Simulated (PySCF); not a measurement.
# GeO (SMILES [O]=[Ge]): B3LYP/STO-3G

What is the vertical ionisation energy of GeO at B3LYP/STO-3G? The job is set up through a Python script.

The results are computed with PySCF 2.14.0.

13 further runs of the same task are left out: 6 that didn't finish, 7 set aside as unsound or not needed.

### 1 The system as given

The species is GeO (2 atoms), meant as a singlet with charge 0. As SMILES, `[O]=[Ge]`. Geometry: a GFN2-xTB relaxation, a rough one for these elements and not checked as a minimum.

Bond lengths: O1–Ge2 1.576 Å.

### 2 The energy at B3LYP/STO-3G

Input file calc.py:

```python
# GeO
from pyscf import gto, dft

system = gto.M(
    atom='''
O      0.000000     0.000000     0.000000
Ge     0.000000     0.000000     2.979134
''',
    unit='bohr',
    basis='sto-3g',
    charge=0,
    verbose=3,
    max_memory=1860,
)

calc0 = dft.RKS(system)
calc0.xc = 'b3lyp'
calc0.grids.level = 5
calc0.conv_tol = 1e-10
calc0.kernel()
if not calc0.converged:
    calc0 = calc0.newton().run(calc0.mo_coeff, calc0.mo_occ)

e_tot = calc0.e_tot
print('E = %.10f Eh' % e_tot)
```

Started as:

```sh
OMP_NUM_THREADS=1 python calc.py
```

Output:

```text
converged SCF energy = -2127.20340054331
E = -2127.2034005433 Eh
```

Run time: 1.9 s. Hardware: 1 thread of Intel Xeon Platinum 8488C (Sapphire Rapids), shared host; peak memory 0.19 GiB.

### 3 The doublet cation, same level

Input file calc.py:

```python
from pyscf import gto, dft

system = gto.Mole()
system.atom = '''
O      0.000000     0.000000     0.000000
Ge     0.000000     0.000000     2.979134
'''
system.spin = 1
system.verbose = 4
system.charge = 1
system.unit = 'bohr'
system.max_memory = 1860
system.basis = 'sto-3g'
system.build()

calc0 = dft.UKS(system)
calc0.xc = 'b3lyp'
calc0.grids.level = 5
calc0.conv_tol = 1e-10
calc0.kernel()
if not calc0.converged:
    calc0 = calc0.newton().run(calc0.mo_coeff, calc0.mo_occ)

energy = calc0.e_tot
print(f'total energy: {energy:.8f} hartree')
```

Started as:

```sh
OMP_NUM_THREADS=1 python calc.py
```

Output:

```text
PySCF version 2.14.0

[INPUT] num. atoms = 2
[INPUT] num. electrons = 39
[INPUT] charge = 1
[INPUT] spin (= nelec alpha-beta = 2S) = 1
[INPUT] symmetry False subgroup None
[INPUT] Mole.unit = bohr
[INPUT] Symbol           X                Y                Z      unit          X                Y                Z       unit  Magmom
[INPUT]  1 O      0.000000000000   0.000000000000   0.000000000000 AA    0.000000000000   0.000000000000   0.000000000000 Bohr   0.0
[INPUT]  2 Ge     0.000000000000   0.000000000000   1.576489821077 AA    0.000000000000   0.000000000000   2.979134000000 Bohr   0.0

nuclear repulsion = 85.9310121666229
number of shells = 11
number of NR pGTOs = 69
number of NR cGTOs = 23
basis = sto-3g
ecp = {}

******** <class 'pyscf.dft.uks.UKS'> ********
method = UKS
initial guess = minao
damping factor = 0
level_shift factor = 0
DIIS = <class 'pyscf.scf.diis.CDIIS'>
diis_start_cycle = 1
diis_space = 8
diis_damp = 0
SCF conv_tol = 1e-10
SCF conv_tol_grad = None
SCF max_cycles = 50
direct_scf = True
direct_scf_tol = 1e-13
number electrons alpha = 20  beta = 19
XC library pyscf.dft.libxc version 7.0.0
    S. Lehtola, C. Steigemann, M. J.T. Oliveira, and M. A.L. Marques.,  SoftwareX 7, 1–5 (2018)
XC functionals = b3lyp
    P. J. Stephens, F. J. Devlin, C. F. Chabalowski, and M. J. Frisch.,  J. Phys. Chem. 98, 11623 (1994)
radial grids:
    Treutler-Ahlrichs [JCP 102, 346 (1995); DOI:10.1063/1.469408] (M4) radial grids

becke partition: Becke, JCP 88, 2547 (1988); DOI:10.1063/1.454033
pruning grids: <function nwchem_prune>
grids dens level: 5
symmetrized grids: False
atomic radii adjust function: <function treutler_atomic_radii_adjust>
small_rho_cutoff = 0
Set gradient conv threshold to 1e-05
tot grids = 87720
init E= -2124.92781361327
[... the frontier-level lines of each cycle are left out ...]

cycle= 1 E= -2126.78512637539  delta_E= -1.86  |g|= 0.377  |ddm|= 1.54
cycle= 2 E= -2124.72250770628  delta_E= 2.06  |g|= 1.85  |ddm|= 2.16
cycle= 3 E= -2126.89889464367  delta_E= -2.18  |g|= 0.126  |ddm|= 1.65
cycle= 4 E= -2126.90832548486  delta_E= -0.00943  |g|= 0.0736  |ddm|= 0.206
cycle= 5 E= -2126.91090972969  delta_E= -0.00258  |g|= 0.0322  |ddm|= 0.0481
cycle= 6 E= -2126.91156996244  delta_E= -0.00066  |g|= 0.00281  |ddm|= 0.043
cycle= 7 E= -2126.91158211517  delta_E= -1.22e-05  |g|= 0.000923  |ddm|= 0.00669
cycle= 8 E= -2126.91158928371  delta_E= -7.17e-06  |g|= 0.000776  |ddm|= 0.0132
cycle= 9 E= -2126.91158964815  delta_E= -3.64e-07  |g|= 1.94e-05  |ddm|= 0.000894
cycle= 10 E= -2126.91158964919  delta_E= -1.05e-09  |g|= 1.44e-05  |ddm|= 0.000135
cycle= 11 E= -2126.91158964935  delta_E= -1.55e-10  |g|= 8.4e-07  |ddm|= 2.92e-05
cycle= 12 E= -2126.91158964935  delta_E= -9.09e-13  |g|= 1.19e-07  |ddm|= 3.03e-06
Extra cycle  E= -2126.91158964935  delta_E=    0  |g|= 3.31e-07  |ddm|= 4.63e-07
converged SCF energy = -2126.91158964935  <S^2> = 0.75572536  2S+1 = 2.0057172
total energy: -2126.91158965 hartree
```

Run time: 3.3 s. Hardware: 1 thread of Intel Xeon Platinum 8488C (Sapphire Rapids), shared host; peak memory 0.19 GiB.

### 4 Results

Level: B3LYP/STO-3G.

| quantity | value |
| --- | --- |
| singlet GeO: total energy | -2127.20340 Eh |
| singlet GeO: dipole moment | 0.70 D |
| singlet GeO: HOMO energy | -3.49 eV |
| singlet GeO: LUMO energy | 2.02 eV |
| singlet GeO: HOMO–LUMO gap | 5.52 eV |
| doublet cation: total energy | -2126.91159 Eh |
| doublet cation: HOMO energy (highest over α and β) | -15.40 eV |
| doublet cation: LUMO energy (lowest over α and β) | -11.93 eV |
| doublet cation: ⟨S²⟩ | 0.756 |
| vertical ionisation energy (to the doublet cation) | 7.941 eV |

What this shows: The vertical ionisation energy comes to 7.94 eV (183 kcal/mol). The negative HOMO energy of the first species, 3.49 eV, lies 4.45 eV below that difference. In a minimal basis such a difference can be off by several eV, whatever the method.
